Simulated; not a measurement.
**AlGaH (quartet): correlated methods under varied settings at distance Al1–Ga2 = 6.374 Å**

What do other methods and options give for AlGaH (quartet) at this geometry, and how long do they take?

Method: the settings change from run to run; program: unnamed code, Gaussian basis.

17 further runs of the same task are left out: 13 that didn't finish, 4 set aside as unsound or not needed.

## 1. What is computed

The geometry derives from a PBE0/def2-TZVP stationary point (not a proven minimum). One bond is set to the value named and the two fragments are kept rigid. No spin-orbit coupling is included. The filled d shell of Ga may be among the frozen orbitals whatever the setting's name suggests; the logs give the count.

3 atoms, charge 0, spin multiplicity 4.

Atoms are counted from 1 here; the program's logs count them from 0.

Bond lengths: Al1–H3 1.582 Å.

## 2. HF/6-31G

in.yaml

```yaml
crystal:
  periodic: [false, false, false]
  atoms:
    - {symbol: Al, position_ang: [0.000000, 0.000000, 1.597367]}
    - {symbol: Ga, position_ang: [0.000000, 0.000000, -4.776633]}
    - {symbol: H, position_ang: [0.000000, 0.000000, 3.179267]}
basis:
  gaussian: {orbitals: 6-31G}
magnetization: {spin_polarized: false, initial_magnetization: 3}
hamiltonian: {xc: hf}
output: {orbitals: {seedname: orbitals}}
```

Command:

```console
> dft run in.yaml --threads 1 --pin off --events-out ev --progress --plain --max-ram 2393MiB
```

Log:

```text
Functional definition: HF
  name "HF"
  cite "Fock, Z. Phys. 61, 126 (1930) doi:10.1007/BF01340294"
  parent pbe
  exchange = exact_x
  correlation = 0
423 factors; integrals over basis functions are off by at most 4.1e-4 eV
mean field evaluation 1: about -58916.9080 eV, gradient 6.1e0 eV
mean field evaluation 2: about -58916.9198 eV, gradient 6.1e0 eV
mean field evaluation 4: about -58915.9808 eV, gradient 8.6e0 eV
mean field evaluation 8: about -58919.7541 eV, gradient 3.5e0 eV
mean field evaluation 16: about -58920.2567 eV, gradient 2.1e-5 eV
mean field evaluation 32: about -58920.2623 eV, gradient 6.6e-3 eV
mean field evaluation 64: about -58920.2567 eV, gradient 2.2e-2 eV
mean field evaluation 96: about -58920.2512 eV, gradient 2.1e-1 eV
mean field evaluation 128: about -58920.2563 eV, gradient 1.1e-1 eV
mean field evaluation 160: about -58920.2517 eV, gradient 4.7e-3 eV
mean field evaluation 192: about -58918.3553 eV, gradient 8.5e-1 eV
mean field -58920.26225863 eV, -2165.2797004165 hartree, gradient 3.0e-6 eV, S^2 3.750000; 4 other end points of the search recorded, 0 dependent functions left out
reference -58920.26225863 eV, -2165.2797004165 hartree; 24, 21 occupied and 20, 23 virtual orbitals, 423 factors
Total energy: -58920.26225863 eV, -2165.2797004165 hartree
```

It took 1.6 s on 1 thread of Arm Neoverse V2, shared host.

## 3. CASSCF(3,6)/6-31G

Edit in.yaml of step 2 so:

```diff
@@ -9,3 +9,2 @@
 magnetization: {spin_polarized: false, initial_magnetization: 3}
-hamiltonian: {xc: hf}
-output: {orbitals: {seedname: orbitals}}
+correlation: {active_space: {window: {electrons: 3, orbitals: 6}}}
```

Same command.

Log:

```text
Functional definition: HF
  name "HF"
  cite "Fock, Z. Phys. 61, 126 (1930) doi:10.1007/BF01340294"
  parent pbe
  exchange = exact_x
  correlation = 0
423 factors; integrals over basis functions are off by at most 4.1e-4 eV
mean field evaluation 1: about -58916.9080 eV, gradient 6.1e0 eV
mean field evaluation 2: about -58916.9198 eV, gradient 6.1e0 eV
mean field evaluation 4: about -58915.9808 eV, gradient 8.6e0 eV
mean field evaluation 8: about -58919.7541 eV, gradient 3.5e0 eV
mean field evaluation 16: about -58920.2567 eV, gradient 2.6e-6 eV
mean field evaluation 32: about -58920.2623 eV, gradient 6.6e-3 eV
mean field evaluation 64: about -58920.2517 eV, gradient 2.9e-5 eV
mean field evaluation 96: about -58920.2538 eV, gradient 3.3e-1 eV
mean field evaluation 128: about -58920.2623 eV, gradient 6.1e-3 eV
mean field evaluation 160: about -58919.9179 eV, gradient 3.6e0 eV
mean field evaluation 192: about -58920.2623 eV, gradient 7.0e-3 eV
mean field evaluation 224: about -58920.2578 eV, gradient 1.2e-1 eV
mean field evaluation 256: about -58920.2034 eV, gradient 1.4e0 eV
mean field evaluation 288: about -58916.9080 eV, gradient 6.1e0 eV
mean field -58920.26225863 eV, -2165.2797004165 hartree, gradient 8.3e-6 eV, S^2 3.750000; 20 other end points of the search recorded, 0 dependent functions left out
reference -58920.26225863 eV, -2165.2797004165 hartree; 24, 21 occupied and 20, 23 virtual orbitals, 423 factors
state -58920.28646972 eV, -2165.2805901578 hartree
Total energy: -58920.28646972 eV, -2165.2805901578 hartree
```

Wall time 19 s (1 thread of Arm Neoverse V2, shared host).

From the report: 20 determinants; active occupations 1.00, 1.00, 1.00, 0.00, 0.00, 0.00.

## 4. CCSD on UHF/6-31G

Edit in.yaml of step 3 so:

```diff
@@ -8,3 +8,5 @@
   gaussian: {orbitals: 6-31G}
-magnetization: {spin_polarized: false, initial_magnetization: 3}
-correlation: {active_space: {window: {electrons: 3, orbitals: 6}}}
+magnetization: {spin_polarized: true, initial_magnetization: 3}
+correlation: {method: ccsd, electrons: outside_noble_gas}
+accuracy: high
+scf: {omitted_lower_state_checks: [cluster_reference]}
```

Launched as before.

Log:

```text
Functional definition: HF
  name "HF"
  cite "Fock, Z. Phys. 61, 126 (1930) doi:10.1007/BF01340294"
  parent pbe
  exchange = exact_x
  correlation = 0
these checks for a lower state are left out or cut short: cluster_reference
696 factors; integrals over basis functions are off by at most 1.7e-8 eV
mean field evaluation 1: about -58916.4250 eV, gradient 6.3e0 eV
mean field evaluation 2: about -58916.4613 eV, gradient 6.2e0 eV
mean field evaluation 4: about -58918.1857 eV, gradient 1.9e0 eV
mean field evaluation 8: about -58918.3134 eV, gradient 3.4e-1 eV
mean field evaluation 16: about -58920.2728 eV, gradient 6.7e-1 eV
mean field evaluation 32: about -58920.2807 eV, gradient 1.1e-1 eV
mean field evaluation 64: about -58920.2834 eV, gradient 2.3e-8 eV
mean field evaluation 96: about -58920.2773 eV, gradient 7.7e-9 eV
mean field evaluation 128: about -58920.2834 eV, gradient 9.5e-3 eV
mean field evaluation 160: about -58920.2720 eV, gradient 1.8e-1 eV
mean field evaluation 192: about -58919.5556 eV, gradient 5.1e0 eV
mean field evaluation 224: about -58918.3968 eV, gradient 2.0e-2 eV
mean field evaluation 256: about -58918.3191 eV, gradient 5.1e-4 eV
mean field evaluation 288: about -58920.2815 eV, gradient 1.1e-1 eV
mean field -58920.28341502 eV, -2165.2804778994 hartree, gradient 2.0e-8 eV, S^2 3.753592; 16 other end points of the search recorded, 0 dependent functions left out
19 core orbitals not correlated: weight in the atoms' cores, before any rotation towards them, 1.000 or more for the frozen orbitals, at most 0.000 for the correlated occupied ones
reference -58920.28341502 eV, -2165.2804778994 hartree; 5, 2 occupied and 20, 23 virtual orbitals, 696 factors
second order -0.96758558 eV of doubles, -0.00000000 eV of singles
cycle   1  -1.30591880 eV  change   -3.4e-1 eV  update   6.6e-2
cycle   2  -1.53689563 eV  change   -2.3e-1 eV  update   3.1e-2
cycle   3  -1.54183141 eV  change   -4.9e-3 eV  update   7.8e-3
cycle   4  -1.54937445 eV  change   -7.5e-3 eV  update   3.2e-3
cycle   5  -1.54677290 eV  change    2.6e-3 eV  update   9.6e-4
cycle   6  -1.54806050 eV  change   -1.3e-3 eV  update   2.7e-4
cycle   7  -1.54791092 eV  change    1.5e-4 eV  update   6.7e-5
cycle   8  -1.54782626 eV  change    8.5e-5 eV  update   2.2e-5
cycle   9  -1.54785290 eV  change   -2.7e-5 eV  update   8.4e-6
cycle  10  -1.54785320 eV  change   -2.9e-7 eV  update   2.8e-6
cycle  11  -1.54785371 eV  change   -5.1e-7 eV  update   1.2e-6
cycle  12  -1.54785346 eV  change    2.5e-7 eV  update   5.9e-7
cycle  13  -1.54785335 eV  change    1.1e-7 eV  update   3.0e-7
cycle  14  -1.54785339 eV  change   -3.6e-8 eV  update   1.9e-7
cycle  15  -1.54785339 eV  change   -7.7e-9 eV  update   1.1e-7
cycle  16  -1.54785343 eV  change   -4.1e-8 eV  update   6.8e-8
cycle  17  -1.54785341 eV  change    2.4e-8 eV  update   4.1e-8
cycle  18  -1.54785339 eV  change    2.0e-8 eV  update   2.7e-8
cycle  19  -1.54785340 eV  change   -1.1e-8 eV  update   1.9e-8
cycle  20  -1.54785332 eV  change    8.3e-8 eV  update   4.8e-8
cycle  21  -1.54785328 eV  change    3.7e-8 eV  update   2.0e-8
cycle  22  -1.54785327 eV  change    1.2e-8 eV  update   7.2e-9
cycle  23  -1.54785327 eV  change    2.3e-9 eV  update   3.4e-9
cycle  24  -1.54785327 eV  change  -4.0e-12 eV  update   1.4e-9
cycle  25  -1.54785327 eV  change  -3.6e-10 eV  update  5.7e-10
Total energy: -58921.83126829 eV, -2165.3373604579 hartree
Checks for a lower state left out: cluster_reference
```

Wall time 6 s (1 thread of Arm Neoverse V2, shared host).

From the report: ⟨S²⟩ of the determinant 3.754 (pure quartet: 3.75); correlation -1.5479 eV; T1 0.015; largest double amplitude 0.09.

## 5. CCSDT(Q)/6-31G

in.yaml

```yaml
crystal:
  periodic: [false, false, false]
  atoms:
    - {symbol: Al, position_ang: [0.000000, 0.000000, 1.597367]}
    - {symbol: Ga, position_ang: [0.000000, 0.000000, -4.776633]}
    - {symbol: H, position_ang: [0.000000, 0.000000, 3.179267]}
basis:
  gaussian: {orbitals: 6-31G}
magnetization: {spin_polarized: false, initial_magnetization: 3}
hamiltonian: {xc: {name: r2SCAN}}
correlation: {method: ccsdt_q, electrons: outside_noble_gas}
scf: {lower_state_search: off}
```

The command is unchanged.

Log:

```text
Functional definition: r2SCAN
  name "r2SCAN"
  cite "Furness, Kaplan, Ning, Perdew & Sun, J. Phys. Chem. Lett. 11, 8208 (2020) doi:10.1021/acs.jpclett.0c02405"
  cite "Furness, Kaplan, Ning, Perdew & Sun, J. Phys. Chem. Lett. 11, 9248 (2020) doi:10.1021/acs.jpclett.0c03077"
  parent r2scan
  parameter k0 = 0.174
  parameter k1 = 0.065
  parameter a1 = 4.9479
  exchange = r2scan_x(k0 = k0, k1 = k1, a1 = a1)
  correlation = r2scan_c
these checks for a lower state are left out or cut short: stability, starts, cluster_reference, orbital_swaps, neighbouring_geometries, increment
700 factors; integrals over basis functions are off by at most 1.0e-7 eV
mean field evaluation 1: about -58971.1409 eV, gradient 1.1e1 eV
mean field evaluation 2: about -58971.1387 eV, gradient 1.1e1 eV
mean field evaluation 4: about -58968.8693 eV, gradient 1.3e1 eV
mean field evaluation 8: about -58974.6122 eV, gradient 2.0e0 eV
mean field evaluation 16: about -58974.9016 eV, gradient 1.4e-1 eV
mean field -58974.90350675 eV, -2167.2877292476 hartree, gradient 2.7e-6 eV, S^2 3.750000; 0 other end points of the search recorded, 0 dependent functions left out
19 core orbitals not correlated: weight in the atoms' cores, before any rotation towards them, 1.000 or more for the frozen orbitals, at most 0.000 for the correlated occupied ones
reference -58919.99754224 eV, -2165.2699722686 hartree; 5, 2 occupied and 20, 23 virtual orbitals, 700 factors
second order -1.02645079 eV of doubles, -0.14356366 eV of singles
cycle   1  -1.52228204 eV  change   -3.5e-1 eV  update   6.9e-2
cycle   2  -1.75384165 eV  change   -2.3e-1 eV  update   3.2e-2
cycle   3  -1.76295806 eV  change   -9.1e-3 eV  update   8.0e-3
cycle   4  -1.76792355 eV  change   -5.0e-3 eV  update   3.4e-3
cycle   5  -1.76812621 eV  change   -2.0e-4 eV  update   1.6e-3
cycle   6  -1.76749287 eV  change    6.3e-4 eV  update   7.0e-4
cycle   7  -1.76772188 eV  change   -2.3e-4 eV  update   3.6e-4
cycle   8  -1.76780853 eV  change   -8.7e-5 eV  update   2.6e-4
cycle   9  -1.76777742 eV  change    3.1e-5 eV  update   2.4e-4
cycle  10  -1.76777724 eV  change    1.8e-7 eV  update   2.4e-4
cycle  11  -1.76776977 eV  change    7.5e-6 eV  update   2.4e-4
cycle  12  -1.76779648 eV  change   -2.7e-5 eV  update   2.4e-4
cycle  13  -1.76786123 eV  change   -6.5e-5 eV  update   2.4e-4
cycle  14  -1.76797543 eV  change   -1.1e-4 eV  update   2.3e-4
cycle  15  -1.76803213 eV  change   -5.7e-5 eV  update   2.2e-4
cycle  16  -1.76805126 eV  change   -1.9e-5 eV  update   2.1e-4
cycle  17  -1.76809940 eV  change   -4.8e-5 eV  update   1.7e-4
cycle  18  -1.76819997 eV  change   -1.0e-4 eV  update   1.5e-4
cycle  19  -1.76826194 eV  change   -6.2e-5 eV  update   1.6e-4
cycle  20  -1.76828559 eV  change   -2.4e-5 eV  update   1.7e-4
cycle  21  -1.76829158 eV  change   -6.0e-6 eV  update   1.6e-4
cycle  22  -1.76829106 eV  change    5.2e-7 eV  update   6.8e-5
cycle  23  -1.76829002 eV  change    1.0e-6 eV  update   2.5e-5
cycle  24  -1.76828971 eV  change    3.1e-7 eV  update   1.1e-5
cycle  25  -1.76829006 eV  change   -3.5e-7 eV  update   3.8e-6
cycle  26  -1.76829041 eV  change   -3.5e-7 eV  update   2.0e-6
cycle  27  -1.76829058 eV  change   -1.7e-7 eV  update   1.6e-6
cycle  28  -1.76829051 eV  change    7.3e-8 eV  update   1.4e-6
cycle  29  -1.76829041 eV  change    1.0e-7 eV  update   1.0e-6
cycle  30  -1.76829037 eV  change    4.2e-8 eV  update   9.8e-7
cycle  31  -1.76829042 eV  change   -5.2e-8 eV  update   1.8e-6
cycle  32  -1.76829049 eV  change   -7.0e-8 eV  update   3.2e-6
cycle  33  -1.76829070 eV  change   -2.1e-7 eV  update   9.2e-7
cycle  34  -1.76829122 eV  change   -5.2e-7 eV  update   3.2e-6
cycle  35  -1.76829164 eV  change   -4.2e-7 eV  update   6.1e-7
cycle  36  -1.76829195 eV  change   -3.2e-7 eV  update   5.8e-7
perturbative correction -0.00029812 eV, -0.0000109558 hartree
Total energy: -58921.76613232 eV, -2165.3349667552 hartree
Checks for a lower state left out: stability, starts, cluster_reference, orbital_swaps, neighbouring_geometries, increment
```

Wall time 10 s (1 thread of Arm Neoverse V2, shared host).

From the report: correlation -1.7686 eV; T1 0.038; largest double amplitude 0.16. The orbitals are Kohn-Sham ones, so correlation energy and T1 don't compare with those on Hartree-Fock orbitals.

## 6. MRCISD+Q(5,4)/6-31G

Edit in.yaml of step 5 so:

```diff
@@ -9,4 +9,4 @@
 magnetization: {spin_polarized: false, initial_magnetization: 3}
-hamiltonian: {xc: {name: r2SCAN}}
-correlation: {method: ccsdt_q, electrons: outside_noble_gas}
-scf: {lower_state_search: off}
+hamiltonian: {pseudopotentials: {relativity: none}}
+correlation: {method: fic_mrcisd_q, electrons: outside_noble_gas, active_space: {window: {electrons: 5, orbitals: 4}}}
+scf: {lower_state_search: light}
```

The command is unchanged.

Log:

```text
Functional definition: HF
  name "HF"
  cite "Fock, Z. Phys. 61, 126 (1930) doi:10.1007/BF01340294"
  parent pbe
  exchange = exact_x
  correlation = 0
423 factors; integrals over basis functions are off by at most 4.1e-4 eV
mean field evaluation 1: about -58916.9080 eV, gradient 6.1e0 eV
mean field evaluation 2: about -58916.9198 eV, gradient 6.1e0 eV
mean field evaluation 4: about -58915.9808 eV, gradient 8.6e0 eV
mean field evaluation 8: about -58919.7541 eV, gradient 3.5e0 eV
mean field evaluation 16: about -58920.2567 eV, gradient 2.6e-6 eV
mean field evaluation 32: about -58920.2623 eV, gradient 6.6e-3 eV
mean field evaluation 64: about -58920.2517 eV, gradient 2.9e-5 eV
mean field evaluation 96: about -58920.2538 eV, gradient 3.3e-1 eV
mean field evaluation 128: about -58920.2623 eV, gradient 6.1e-3 eV
mean field evaluation 160: about -58919.9179 eV, gradient 3.6e0 eV
mean field evaluation 192: about -58920.2623 eV, gradient 7.0e-3 eV
mean field evaluation 224: about -58920.2578 eV, gradient 1.2e-1 eV
mean field evaluation 256: about -58920.2034 eV, gradient 1.4e0 eV
mean field evaluation 288: about -58916.9080 eV, gradient 6.1e0 eV
mean field evaluation 320: about -58920.2248 eV, gradient 2.0e-1 eV
mean field -58920.26225866 eV, -2165.2797004176 hartree, gradient 3.8e-6 eV, S^2 3.750000; 20 other end points of the search recorded, 0 dependent functions left out
reference -58920.26225866 eV, -2165.2797004176 hartree; 24, 21 occupied and 20, 23 virtual orbitals, 423 factors
state -58920.26225866 eV, -2165.2797004176 hartree
contracted CI cycle   1: correlation 0.00000000 eV, 0.0000000000 hartree, residual 6.68e0 eV
contracted CI cycle   2: correlation -1.39262814 eV, -0.0511781400 hartree, residual 1.88e0 eV
contracted CI cycle   3: correlation -1.49957461 eV, -0.0551083504 hartree, residual 4.67e-1 eV
contracted CI cycle   4: correlation -1.50657148 eV, -0.0553654806 hartree, residual 1.25e-1 eV
contracted CI cycle   5: correlation -1.50724839 eV, -0.0553903566 hartree, residual 4.49e-2 eV
contracted CI cycle   6: correlation -1.50732657 eV, -0.0553932298 hartree, residual 1.68e-2 eV
contracted CI cycle   7: correlation -1.50733655 eV, -0.0553935966 hartree, residual 5.34e-3 eV
contracted CI cycle   8: correlation -1.50733758 eV, -0.0553936344 hartree, residual 1.94e-3 eV
contracted CI cycle   9: correlation -1.50733768 eV, -0.0553936380 hartree, residual 5.58e-4 eV
state -58920.26225866 eV, -2165.2797004176 hartree; corrected -58921.88085127 eV, -2165.3391825988 hartree
WARN: 1 active orbitals are nearly empty or full. The corrections depend on them more than the energy does, and are more stable in an active space without them
Total energy: -58921.88085127 eV, -2165.3391825988 hartree
```

Run time: 7.5 s. Hardware: 1 thread of Arm Neoverse V2, shared host.

From the report: 3 determinants; active occupations 2.00, 1.00, 1.00, 1.00. The report marks this result as in doubt.

[end of part 1 of 2]
